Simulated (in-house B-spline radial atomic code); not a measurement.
# Be: ionisation energy by several methods

Wanted: one ionisation energy, Be to configuration [He] 2s1, up the ladder of functionals.

The numbers are computed with in-house B-spline radial atomic code version 1 (non-relativistic, several functionals, spin-polarised, exact exchange averaged over the configuration; spherical all-electron atom at the radial basis limit), except any that are marked as measured or tabulated.

## Step 1: The atom as given

```
element       : beryllium (Z = 4)
charge        : 0
electrons     : 4
configuration : [He] 2s2
nucleus       : point
```

Outer shells as boxes (Hund's rule):

[He] 2s2
```
[He] core
2s [↑↓]
```

Where spins are not typed, each open shell is filled with up spins first.

## Step 2: TPSSh, a global hybrid

Settings, as recorded:

```ini
Z = 4
electrons = 4.0
configuration = [He] 2s2
hamiltonian = nr
method = tpssh
spin_polarised = True
exact_exchange = averaged over the configuration
```

The run is started by

```
> python run_scf.py task.json out
```

task.json lists these runs, among others, and the program works through them in turn.

## Step 3: PBE0, a global hybrid

Settings: those of step 2 with these lines changed.

```diff
@@ -4,3 +4,3 @@
 hamiltonian = nr
-method = tpssh
+method = pbe0
 spin_polarised = True
```

## Step 4: r2SCAN0, a global hybrid

Settings: those of step 3 with these lines changed.

```diff
@@ -4,3 +4,3 @@
 hamiltonian = nr
-method = pbe0
+method = r2scan0
 spin_polarised = True
```

## Step 5: M06-2X, a global hybrid

Settings: those of step 4 with these lines changed.

```diff
@@ -4,3 +4,3 @@
 hamiltonian = nr
-method = r2scan0
+method = m062x
 spin_polarised = True
```

## Step 6: B97-1, a global hybrid

Settings: those of step 5 with these lines changed.

```diff
@@ -4,3 +4,3 @@
 hamiltonian = nr
-method = m062x
+method = b97_1
 spin_polarised = True
```

## Step 7: B3LYP, a global hybrid

Settings: those of step 6 with these lines changed.

```diff
@@ -4,3 +4,3 @@
 hamiltonian = nr
-method = b97_1
+method = b3lyp
 spin_polarised = True
```

Before running: The tabulated ionisation energy is 9.3227 ± 7e-06 eV (measured; NIST Atomic Spectra Database). What does each method give, and which comes nearest?

As calculated:

| method | rung | total energy (hartree) | ΔSCF (eV) | −ε highest (eV) | ΔSCF less tabulated (eV) |
| --- | --- | --- | --- | --- | --- |
| TPSSh | global hybrid | -14.6704 | 9.058 | 6.081 (2s up) | -0.265 |
| PBE0 | global hybrid | -14.6366 | 8.971 | 6.492 (2s up) | -0.351 |
| r2SCAN0 | global hybrid | -14.6506 | 8.828 | 6.549 (2s up) | -0.495 |
| M06-2X | global hybrid | -14.6681 | 9.045 | 7.250 (2s up) | -0.278 |
| B97-1 | global hybrid | -14.6653 | 9.024 | 6.296 (2s up) | -0.299 |
| B3LYP | global hybrid | -14.6733 | 9.110 | 6.319 (2s up) | -0.212 |

Tables give 9.3227 ± 7e-06 eV (measured; NIST Atomic Spectra Database) for the ionisation energy. B3LYP misses by -0.212 eV, the least, and r2SCAN0 by -0.495 eV (5.3 %), the most.

**Sources of the measured values.**

From NIST Atomic Spectra Database: ionisation energy of Be 9.3227 eV.

Run times: 6 timed runs behind this took 0.05 to 0.14 s of wall time each (median 0.08 s), on one thread (processor not recorded).
